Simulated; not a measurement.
**BF₂H₃OSi: one molecule under many settings**

How do the results and run time of BF₂H₃OSi respond when the settings are drawn wide?

Computed with an electronic-structure code, Gaussian basis. Level: the settings change from run to run.

### 1 The geometry

An earlier PBE0-D4 in a triple-zeta def2 set relaxation fixed the geometry.

SMILES `O[SiH2]B(F)F`, 8 atoms, charge 0, spin multiplicity 1.

Atoms are counted from 1 here; the program's logs count them from 0.

Bond lengths: O1–Si2 1.649 Å, O1–H6 0.958 Å, Si2–B3 2.038 Å, Si2–H7 1.483 Å, Si2–H8 1.492 Å, B3–F4 1.320 Å, B3–F5 1.323 Å. Angles: Si2–O1–H6 118.0°, O1–Si2–B3 111.7°, O1–Si2–H7 106.5°, O1–Si2–H8 112.2°, B3–Si2–H7 110.4°, B3–Si2–H8 107.7°, H7–Si2–H8 108.4°, Si2–B3–F4 122.2°, Si2–B3–F5 121.6°, F4–B3–F5 116.2°.

As a file:

```mol
BF2H3OSi
  3D, bonds by distance, orders not assigned

  8  7  0  0  0  0  0  0  0  0999 V2000
   -0.6262    0.5646    1.5998 O   0  0
   -0.0973   -0.5619    0.5187 Si  0  0
    0.5761    0.3025   -1.2001 B   0  0
    1.2330   -0.3790   -2.1196 F   0  0
    0.3578    1.5798   -1.4657 F   0  0
   -1.1811    1.2747    1.2749 H   0  0
    0.9972   -1.3050    1.1880 H   0  0
   -1.1673   -1.5329    0.1482 H   0  0
  1  2  8  0
  2  3  8  0
  3  4  8  0
  3  5  8  0
  1  6  8  0
  2  7  8  0
  2  8  8  0
M  END
```

### 2 B97M-V/x2c-TZVPPall

This run has unrestricted orbitals, atoms shaken by 0.08 Å, a point charge of 1.00 e beside it, the search for lower states set to full.

in.yaml

```yaml
crystal:
  periodic: [false, false, false]
  atoms:
    - {symbol: O, position_ang: [-0.684405, 0.508013, 1.769817]}
    - {symbol: Si, position_ang: [-0.071669, -0.670901, 0.476037]}
    - {symbol: B, position_ang: [0.496691, 0.289942, -1.325171]}
    - {symbol: F, position_ang: [1.243203, -0.384944, -2.218108]}
    - {symbol: F, position_ang: [0.430211, 1.577732, -1.413412]}
    - {symbol: H, position_ang: [-1.025343, 1.370856, 1.314888]}
    - {symbol: H, position_ang: [0.897985, -1.306123, 1.115497]}
    - {symbol: H, position_ang: [-1.202260, -1.576000, 0.063212]}
basis:
  gaussian: {orbitals: x2c-TZVPPall, point_charges: [{charge: 1.00, position_ang: [4.262, 0.003, 0.158]}]}
magnetization: {spin_polarized: true, initial_magnetization: 0}
hamiltonian: {xc: {name: B97M-V}}
scf: {lower_state_search: full}
```

Command:

```bash
$ dft run in.yaml --threads 2 --pin off --events-out ev --progress --plain --max-ram 4352MiB
```

The log of the run:

```text
Functional definition: B97M-V
  name "B97M-V"
  cite "Mardirossian & Head-Gordon, J. Chem. Phys. 142, 074111 (2015) doi:10.1063/1.4907719"
  cite "Becke, J. Chem. Phys. 107, 8554 (1997) doi:10.1063/1.475007"
  cite "Vydrov & Van Voorhis, J. Chem. Phys. 133, 244103 (2010) doi:10.1063/1.3521275"
  # Of w^i u^j: cxij and so on, Table III.
  parameter cx00 = 1.000
  parameter cx01 = 1.308
  parameter cx02 = 1.901
  parameter cx10 = 0.416
  parameter cx11 = 3.070
  parameter css00 = 1.000
  parameter css02 = -1.855
  parameter css10 = -5.668
  parameter css32 = -20.497
  parameter css42 = -20.364
  parameter cos00 = 1.000
  parameter cos01 = 1.573
  parameter cos03 = -6.298
  parameter cos10 = 2.535
  parameter cos32 = -6.427
  parameter b = 6.0
  parameter c = 0.01
  gx(w, u) = cx00 + cx01*u + cx02*u^2 + (cx10 + cx11*u)*w
  gss(w, u) = css00 + css02*u^2 + css10*w + (css32*w^3 + css42*w^4)*u^2
  gos(w, u) = cos00 + cos01*u + cos03*u^3 + cos10*w + cos32*w^3*u^2
  exchange = spin_sum(e_x_unif_s*gx(b97_w, b97_u_x))
  correlation = spin_sum(e_c_pw_mod_same_spin*gss(b97_w, b97_u_same))
      + integral(e_c_pw_mod_opposite_spin*gos(b97_w_opposite, b97_u_opposite)) + vv10(b, c)
1112 factors; their error is unknown
mean field evaluation 1: about -16102.2747 eV, gradient 4.6e1 eV
mean field evaluation 2: about -16029.5022 eV, gradient 1.2e2 eV
mean field evaluation 4: about -16108.6882 eV, gradient 7.8e0 eV
mean field evaluation 8: about -16108.8811 eV, gradient 1.0e-1 eV
mean field evaluation 16: about -16108.8679 eV, gradient 3.6e-4 eV
mean field -16108.86787618 eV, -591.9899754670 hartree, gradient 3.1e-5 eV, S^2 0.000000; 0 other end points of the search recorded, 0 dependent functions left out
reference -16108.86793976 eV, -591.9899778033 hartree; 24, 24 occupied and 184, 184 virtual orbitals, 1112 factors
Total energy: -16108.86793976 eV, -591.9899778033 hartree
Relativity: scalar
```

Run time: 21 s. Hardware: 2 threads of Arm Neoverse V1, shared host; peak memory 0.5 GiB.

⟨S²⟩ 0.000.

### 3 wB97M-V/6-31G*

Set apart from the defaults: multiplicity 3, atoms shaken by 0.03 Å, finite nuclei.

in.yaml

```yaml
crystal:
  periodic: [false, false, false]
  atoms:
    - {symbol: O, position_ang: [-0.632453, 0.520637, 1.653362]}
    - {symbol: Si, position_ang: [-0.085452, -0.562447, 0.552679]}
    - {symbol: B, position_ang: [0.609663, 0.288105, -1.231658]}
    - {symbol: F, position_ang: [1.223106, -0.397643, -2.119866]}
    - {symbol: F, position_ang: [0.319813, 1.623032, -1.442856]}
    - {symbol: H, position_ang: [-1.144813, 1.269462, 1.244619]}
    - {symbol: H, position_ang: [0.947939, -1.328192, 1.205508]}
    - {symbol: H, position_ang: [-1.170412, -1.520349, 0.136242]}
basis:
  gaussian: {orbitals: "6-31G*", nuclear_model: gaussian}
magnetization: {spin_polarized: true, initial_magnetization: 2}
hamiltonian: {xc: {name: wB97M-V}}
output: {forces: true}
```

Same command.

The log of the run, cut to the lines that bear on the results:

```text
Functional definition: wB97M-V
  name "wB97M-V"
  cite "Mardirossian & Head-Gordon, J. Chem. Phys. 144, 214110 (2016) doi:10.1063/1.4952647"
  cite "Becke, J. Chem. Phys. 107, 8554 (1997) doi:10.1063/1.475007"
  cite "Vydrov & Van Voorhis, J. Chem. Phys. 133, 244103 (2010) doi:10.1063/1.3521275"
  # Of w^i u^j: cxij and so on, Table III.
[...]
  gx(w, u) = 1 - cx + cx01*u + cx10*w
  gss(w, u) = css00 + css04*u^4 + css10*w + css20*w^2 + css43*w^4*u^3
  gos(w, u) = cos00 + cos10*w + (cos20 + cos21*u)*w^2 + (cos60 + cos61*u)*w^6
[...]
      + integral(e_c_pw_mod_opposite_spin*gos(b97_w_opposite, b97_u_opposite)) + vv10(b, c)
777 factors; integrals over basis functions are off by at most 8.8e-4 eV
205 factors; integrals over basis functions are off by at most 4.4e-6 eV
[...]
mean field -16078.01406149 eV, -590.8561186903 hartree, gradient 1.6e-5 eV, S^2 2.003480; 2 other end points of the search recorded, 0 dependent functions left out
[...]
reference -16078.01409877 eV, -590.8561200605 hartree; 25, 23 occupied and 60, 62 virtual orbitals, 777 factors
Total energy: -16078.01409877 eV, -590.8561200605 hartree
Atom 0 at    -0.632453     0.520637     1.653362 Å, force    -0.528347     1.449019    -0.767778 eV/Å
Atom 1 at    -0.085452    -0.562447     0.552679 Å, force    -0.291870    -0.339096    -0.735888 eV/Å
Atom 2 at     0.609663     0.288105    -1.231658 Å, force    -1.407153     3.183264     1.666828 eV/Å
Atom 3 at     1.223106    -0.397643    -2.119866 Å, force     1.638240    -2.610119    -2.005510 eV/Å
Atom 4 at     0.319813     1.623032    -1.442856 Å, force    -0.293138    -0.419664     0.765101 eV/Å
Atom 5 at    -1.144813     1.269462     1.244619 Å, force     0.386899    -0.843588     0.668787 eV/Å
Atom 6 at     0.947939    -1.328192     1.205508 Å, force     0.653834    -0.454869     0.370018 eV/Å
Atom 7 at    -1.170412    -1.520349     0.136242 Å, force    -0.158465     0.035054     0.038441 eV/Å
Dipole moment:    -0.350034    -0.119339     0.309626 e Å
```

It took 14 s on 2 threads of Arm Neoverse V1, shared host.

Largest force 3.859 eV/Å, dipole 2.32 D, ⟨S²⟩ 2.003.

### 4 revPBE0/pcseg-2

This run has charge +1, multiplicity 2.

in.yaml

```yaml
crystal:
  periodic: [false, false, false]
  atoms:
    - {symbol: O, position_ang: [-0.626248, 0.564620, 1.599838]}
    - {symbol: Si, position_ang: [-0.097250, -0.561934, 0.518710]}
    - {symbol: B, position_ang: [0.576115, 0.302527, -1.200056]}
    - {symbol: F, position_ang: [1.232958, -0.379043, -2.119606]}
    - {symbol: F, position_ang: [0.357813, 1.579805, -1.465746]}
    - {symbol: H, position_ang: [-1.181111, 1.274685, 1.274904]}
    - {symbol: H, position_ang: [0.997220, -1.304974, 1.188004]}
    - {symbol: H, position_ang: [-1.167296, -1.532885, 0.148152]}
basis:
  gaussian: {orbitals: pcseg-2}
total_charge: 1
magnetization: {spin_polarized: true, initial_magnetization: 1}
hamiltonian: {xc: {name: revPBE0}}
```

Launched as before.

The log of the run, cut to the lines that bear on the results:

```text
Functional definition: revPBE0
  name "revPBE0"
  cite "Zhang & Yang, Phys. Rev. Lett. 80, 890 (1998) doi:10.1103/PhysRevLett.80.890"
  cite "Adamo & Barone, J. Chem. Phys. 110, 6158 (1999) doi:10.1063/1.478522"
  cite "Perdew, Burke & Ernzerhof, Phys. Rev. Lett. 77, 3865 (1996) doi:10.1103/PhysRevLett.77.3865"
[...]
1093 factors; their error is unknown
[...]
mean field -16075.08413935 eV, -590.7484460377 hartree, gradient 2.7e-5 eV, S^2 0.759183; 2 other end points of the search recorded, 0 dependent functions left out
reference -16075.08417986 eV, -590.7484475264 hartree; 24, 23 occupied and 172, 173 virtual orbitals, 1093 factors
Total energy: -16075.08417986 eV, -590.7484475264 hartree
```

Wall time 8 s (2 threads of Arm Neoverse V1, shared host); peak memory 0.51 GiB.

⟨S²⟩ 0.759.

### 5 wB97/x2c-TZVPPall

Options: multiplicity 3, atoms shaken by 0.03 Å, a grid of angular degree 11.

in.yaml

```yaml
crystal:
  periodic: [false, false, false]
  atoms:
    - {symbol: O, position_ang: [-0.677400, 0.493085, 1.603827]}
    - {symbol: Si, position_ang: [-0.056362, -0.594192, 0.533066]}
    - {symbol: B, position_ang: [0.554640, 0.271957, -1.180491]}
    - {symbol: F, position_ang: [1.243113, -0.353930, -2.111479]}
    - {symbol: F, position_ang: [0.383131, 1.551930, -1.488330]}
    - {symbol: H, position_ang: [-1.201922, 1.319592, 1.297258]}
    - {symbol: H, position_ang: [1.032390, -1.276674, 1.156233]}
    - {symbol: H, position_ang: [-1.265128, -1.457365, 0.135043]}
basis:
  gaussian: {orbitals: x2c-TZVPPall, final_grid: {core_spheres: 5, valence_spheres: 4, degree: 11}}
magnetization: {spin_polarized: true, initial_magnetization: 2}
hamiltonian: {xc: {name: wB97}}
output: {forces: true}
```

Same command.

The log of the run, cut to the lines that bear on the results:

```text
Functional definition: wB97
  name "wB97"
  cite "Chai & Head-Gordon, J. Chem. Phys. 128, 084106 (2008) doi:10.1063/1.2834918"
  cite "Becke, J. Chem. Phys. 107, 8554 (1997) doi:10.1063/1.475007"
[...]
  # The coefficients of nought are those of the uniform gas.
[...]
      + integral(e_c_pw_opposite_spin*poly(b97_u_opposite, 1, cos1, cos2, cos3, cos4))
1112 factors; their error is unknown
352 factors; integrals over basis functions are off by at most 2.6e-5 eV
[...]
mean field -16107.54178142 eV, -591.9412423833 hartree, gradient 9.0e-5 eV, S^2 2.006684; 2 other end points of the search recorded, 0 dependent functions left out
[...]
reference -16107.54177242 eV, -591.9412420526 hartree; 25, 23 occupied and 183, 185 virtual orbitals, 1112 factors
Total energy: -16107.54177242 eV, -591.9412420526 hartree
Relativity: scalar
Atom 0 at    -0.677400     0.493085     1.603827 Å, force    -0.940243     2.248627    -1.249399 eV/Å
Atom 1 at    -0.056362    -0.594192     0.533066 Å, force    -1.819383     0.409382     0.523113 eV/Å
Atom 2 at     0.554640     0.271957    -1.180491 Å, force    -0.027486     0.895832    -0.633538 eV/Å
Atom 3 at     1.243113    -0.353930    -2.111479 Å, force     1.174674    -2.442704    -0.733344 eV/Å
Atom 4 at     0.383131     1.551930    -1.488330 Å, force    -1.039493     1.993661     0.864666 eV/Å
Atom 5 at    -1.201922     1.319592     1.297258 Å, force     1.409583    -2.453259     0.773310 eV/Å
Atom 6 at     1.032390    -1.276674     1.156233 Å, force     0.654106    -0.740825     0.394319 eV/Å
Atom 7 at    -1.265128    -1.457365     0.135043 Å, force     0.588242     0.089286     0.060873 eV/Å
Dipole moment:    -0.339928    -0.119788     0.425821 e Å
```

Wall time 8.5 s (2 threads of Arm Neoverse V1, shared host); peak memory 0.56 GiB.

Largest force 2.933 eV/Å, dipole 2.68 D, ⟨S²⟩ 2.007.

### 6 SVWN5/aug-pcseg-2

Set apart from the defaults: unrestricted orbitals, a grid of angular degree 23, a point charge of 2.00 e beside it, the search for lower states set to off.

in.yaml

```yaml
crystal:
  periodic: [false, false, false]
  atoms:
    - {symbol: O, position_ang: [-0.626248, 0.564620, 1.599838]}
    - {symbol: Si, position_ang: [-0.097250, -0.561934, 0.518710]}
    - {symbol: B, position_ang: [0.576115, 0.302527, -1.200056]}
    - {symbol: F, position_ang: [1.232958, -0.379043, -2.119606]}
    - {symbol: F, position_ang: [0.357813, 1.579805, -1.465746]}
    - {symbol: H, position_ang: [-1.181111, 1.274685, 1.274904]}
    - {symbol: H, position_ang: [0.997220, -1.304974, 1.188004]}
    - {symbol: H, position_ang: [-1.167296, -1.532885, 0.148152]}
basis:
  gaussian: {orbitals: aug-pcseg-2, final_grid: {core_spheres: 8, valence_spheres: 7, degree: 23}, point_charges: [{charge: 2.00, position_ang: [5.376, 0.079, 0.398]}]}
magnetization: {spin_polarized: true, initial_magnetization: 0}
hamiltonian: {xc: {name: SVWN5}}
scf: {lower_state_search: off}
```

The command is unchanged.

The log of the run, cut to the lines that bear on the results:

```text
Functional definition: SVWN5
  name "SVWN5"
  cite "Dirac, Proc. Camb. Phil. Soc. 26, 376 (1930) doi:10.1017/S0305004100016108"
  cite "Slater, Phys. Rev. 81, 385 (1951) doi:10.1103/PhysRev.81.385"
  cite "Vosko, Wilk & Nusair, Can. J. Phys. 58, 1200 (1980) doi:10.1139/p80-159"
[...]
1302 factors; their error is unknown
[...]
mean field -16003.85450893 eV, -588.1308054009 hartree, gradient 1.4e-6 eV, S^2 0.000000; 0 other end points of the search recorded, 0 dependent functions left out
reference -16003.85462116 eV, -588.1308095255 hartree; 24, 24 occupied and 279, 279 virtual orbitals, 1302 factors
Total energy: -16003.85462116 eV, -588.1308095255 hartree
Checks for a lower state left out: stability, starts, cluster_reference, orbital_swaps, neighbouring_geometries, increment
```

Wall time 4.7 s (2 threads of Arm Neoverse V1, shared host); peak memory 0.48 GiB.

⟨S²⟩ 0.000.

### 7 wPBEh/def2-TZVP

Edit in.yaml of step 6 so:

```diff
@@ -12,5 +12,3 @@
 basis:
-  gaussian: {orbitals: aug-pcseg-2, final_grid: {core_spheres: 8, valence_spheres: 7, degree: 23}, point_charges: [{charge: 2.00, position_ang: [5.376, 0.079, 0.398]}]}
-magnetization: {spin_polarized: true, initial_magnetization: 0}
-hamiltonian: {xc: {name: SVWN5}}
-scf: {lower_state_search: off}
+  gaussian: {orbitals: def2-TZVP}
+hamiltonian: {xc: {name: wPBEh}}
```

The command is unchanged.

The log of the run, cut to the lines that bear on the results:

```text
Functional definition: wPBEh
  name "wPBEh"
  cite "Heyd, Scuseria & Ernzerhof, J. Chem. Phys. 118, 8207 (2003) doi:10.1063/1.1564060"
  cite "Krukau, Vydrov, Izmaylov & Scuseria, J. Chem. Phys. 125, 224106 (2006) doi:10.1063/1.2404663"
  cite "Heyd & Scuseria, J. Chem. Phys. 120, 7274 (2004) doi:10.1063/1.1668634"
  cite "Ernzerhof & Perdew, J. Chem. Phys. 109, 3313 (1998) doi:10.1063/1.476928"
  cite "Perdew, Burke & Ernzerhof, Phys. Rev. Lett. 77, 3865 (1996) doi:10.1103/PhysRevLett.77.3865"
  parent pbe
[...]
1032 factors; their error is unknown
79 factors; integrals over basis functions are off by at most 3.5e-7 eV
[...]
mean field -16081.02358434 eV, -590.9667166152 hartree, gradient 2.7e-5 eV, S^2 0.000000; 0 other end points of the search recorded, 0 dependent functions left out
reference -16081.02362717 eV, -590.9667181890 hartree; 24, 24 occupied and 155, 155 virtual orbitals, 1032 factors
Total energy: -16081.02362717 eV, -590.9667181890 hartree
```

Run time: 3.3 s. Hardware: 2 threads of Arm Neoverse V1, shared host.

### 8 LC-wPBE/def2-SVP

Options: charge +1, multiplicity 2, restricted open-shell orbitals, high accuracy.

Edit in.yaml of step 7 so:

```diff
@@ -12,3 +12,6 @@
 basis:
-  gaussian: {orbitals: def2-TZVP}
-hamiltonian: {xc: {name: wPBEh}}
+  gaussian: {orbitals: def2-SVP}
+total_charge: 1
+magnetization: {spin_polarized: false, initial_magnetization: 1}
+hamiltonian: {xc: {name: LC-wPBE}}
+accuracy: high
```

Launched as before.

The log of the run, cut to the lines that bear on the results:

```text
Functional definition: LC-wPBE
  name "LC-wPBE"
  cite "Vydrov & Scuseria, J. Chem. Phys. 125, 234109 (2006) doi:10.1063/1.2409292"
  cite "Heyd & Scuseria, J. Chem. Phys. 120, 7274 (2004) doi:10.1063/1.1668634"
  cite "Ernzerhof & Perdew, J. Chem. Phys. 109, 3313 (1998) doi:10.1063/1.476928"
  cite "Perdew, Burke & Ernzerhof, Phys. Rev. Lett. 77, 3865 (1996) doi:10.1103/PhysRevLett.77.3865"
  parent pbe
[...]
1915 factors; integrals over basis functions are off by at most 8.9e-9 eV
519 factors; integrals over basis functions are off by at most 2.0e-9 eV
[...]
mean field -16060.24900096 eV, -590.2032647575 hartree, gradient 4.0e-8 eV, S^2 0.750000; 3 other end points of the search recorded, 0 dependent functions left out
reference -16060.24900096 eV, -590.2032647575 hartree; 24, 23 occupied and 65, 66 virtual orbitals, 1915 factors
Total energy: -16060.24900096 eV, -590.2032647575 hartree
```

It took 10 s on 2 threads of Arm Neoverse V1, shared host.

### 9 B97M-V/def2-SVP

Edit in.yaml of step 8 so:

```diff
@@ -13,5 +13,2 @@
   gaussian: {orbitals: def2-SVP}
-total_charge: 1
-magnetization: {spin_polarized: false, initial_magnetization: 1}
-hamiltonian: {xc: {name: LC-wPBE}}
-accuracy: high
+hamiltonian: {xc: {name: B97M-V}}
```

The command is unchanged.

The log of the run, cut to the lines that bear on the results:

```text
Functional definition: B97M-V
  name "B97M-V"
  cite "Mardirossian & Head-Gordon, J. Chem. Phys. 142, 074111 (2015) doi:10.1063/1.4907719"
  cite "Becke, J. Chem. Phys. 107, 8554 (1997) doi:10.1063/1.475007"
  cite "Vydrov & Van Voorhis, J. Chem. Phys. 133, 244103 (2010) doi:10.1063/1.3521275"
  # Of w^i u^j: cxij and so on, Table III.
[...]
  gx(w, u) = cx00 + cx01*u + cx02*u^2 + (cx10 + cx11*u)*w
  gss(w, u) = css00 + css02*u^2 + css10*w + (css32*w^3 + css42*w^4)*u^2
  gos(w, u) = cos00 + cos01*u + cos03*u^3 + cos10*w + cos32*w^3*u^2
[...]
      + integral(e_c_pw_mod_opposite_spin*gos(b97_w_opposite, b97_u_opposite)) + vv10(b, c)
963 factors; their error is unknown
[...]
mean field -16073.74370642 eV, -590.6991860361 hartree, gradient 3.8e-5 eV, S^2 0.000000; 0 other end points of the search recorded, 0 dependent functions left out
reference -16073.74375398 eV, -590.6991877838 hartree; 24, 24 occupied and 65, 65 virtual orbitals, 963 factors
Total energy: -16073.74375398 eV, -590.6991877838 hartree
```

Run time: 5.5 s. Hardware: 2 threads of Arm Neoverse V1, shared host.

### 10 B2PLYP/x2c-TZVPPall

Set apart from the defaults: a point charge of -1.00 e beside it, high accuracy, the search for lower states set to light.

Edit in.yaml of step 9 so:

```diff
@@ -12,3 +12,6 @@
 basis:
-  gaussian: {orbitals: def2-SVP}
-hamiltonian: {xc: {name: B97M-V}}
+  gaussian: {orbitals: x2c-TZVPPall, point_charges: [{charge: -1.00, position_ang: [4.770, -0.139, -0.218]}]}
+hamiltonian: {xc: {name: B2PLYP}}
+accuracy: high
+scf: {lower_state_search: light}
+output: {forces: true}
```

Same command.

The log of the run, cut to the lines that bear on the results:

```text
Functional definition: B2PLYP
  name "B2PLYP"
  cite "Grimme, J. Chem. Phys. 124, 034108 (2006) doi:10.1063/1.2148954"
  cite "Becke, Phys. Rev. A 38, 3098 (1988) doi:10.1103/PhysRevA.38.3098"
  cite "Lee, Yang & Parr, Phys. Rev. B 37, 785 (1988) doi:10.1103/PhysRevB.37.785"
[...]
3565 factors; integrals over basis functions are off by at most 3.7e-8 eV
[...]
mean field -16098.24234897 eV, -591.5994945440 hartree, gradient 1.8e-8 eV, S^2 0.000000; 0 other end points of the search recorded, 0 dependent functions left out
9 core orbitals not correlated: weight in the atoms' cores, before any rotation towards them, 1.000 or more for the frozen orbitals, at most 0.000 for the correlated occupied ones
reference -16098.24237644 eV, -591.5994955536 hartree; 15, 15 occupied and 184, 184 virtual orbitals, 3565 factors
second order -30.83573062 eV of doubles, -0.00000000 eV of singles
[...]
Total energy: -16106.56802371 eV, -591.9054574473 hartree
Relativity: scalar
Atom 0 at    -0.626248     0.564620     1.599838 Å, force    -0.336996     0.241828     0.258557 eV/Å
Atom 1 at    -0.097250    -0.561934     0.518710 Å, force     0.585390    -0.376944    -0.267839 eV/Å
Atom 2 at     0.576115     0.302527    -1.200056 Å, force     0.439910    -0.368171     0.097915 eV/Å
Atom 3 at     1.232958    -0.379043    -2.119606 Å, force    -0.209151    -0.040716    -0.025111 eV/Å
Atom 4 at     0.357813     1.579805    -1.465746 Å, force    -0.175570     0.406155    -0.071199 eV/Å
Atom 5 at    -1.181111     1.274685     1.274904 Å, force     0.093985    -0.047221    -0.012411 eV/Å
Atom 6 at     0.997220    -1.304974     1.188004 Å, force    -0.244286     0.093080    -0.073033 eV/Å
Atom 7 at    -1.167296    -1.532885     0.148152 Å, force    -0.032094     0.073301     0.077744 eV/Å
Dipole moment:     0.032445     0.057903    -0.017154 e Å
```

Run time: 57 s. Hardware: 2 threads of Arm Neoverse V1, shared host; peak memory 1.2 GiB.

Largest force 0.746 eV/Å, dipole 0.33 D.

### 11 The runs in one table

| level | charge | multiplicity | geometry | functions | energy (eV) | time |
| --- | --- | --- | --- | --- | --- | --- |
| B97M-V/x2c-TZVPPall | 0 | 1 | shaken, point charge | 208 | -16108.868 | 21 s |
| wB97M-V/6-31G* | 0 | 3 | shaken | 85 | -16078.014 | 14 s |
| revPBE0/pcseg-2 | 1 | 2 | relaxed | 196 | -16075.084 | 8 s |
| wB97/x2c-TZVPPall | 0 | 3 | shaken | 208 | -16107.542 | 8.5 s |
| SVWN5/aug-pcseg-2 | 0 | 1 | relaxed, point charge | 303 | -16003.855 | 4.7 s |
| wPBEh/def2-TZVP | 0 | 1 | relaxed | 179 | -16081.024 | 3.3 s |
| LC-wPBE/def2-SVP | 1 | 2 | relaxed | 89 | -16060.249 | 10 s |
| B97M-V/def2-SVP | 0 | 1 | relaxed | 89 | -16073.744 | 5.5 s |
| B2PLYP/x2c-TZVPPall | 0 | 1 | relaxed, point charge | 208 | -16106.568 | 57 s |

### 12 Results

| quantity | value |
| --- | --- |
| runs | 9 |
| quickest | wPBEh/def2-TZVP, 3.3 s |
| slowest | B2PLYP/x2c-TZVPPall, 57 s |
| spread of total energies, same state and geometry | 7.3 eV |

B2PLYP/x2c-TZVPPall took 17 times as long as wPBEh/def2-TZVP. The jobs differ in tasks and options as well as level. 
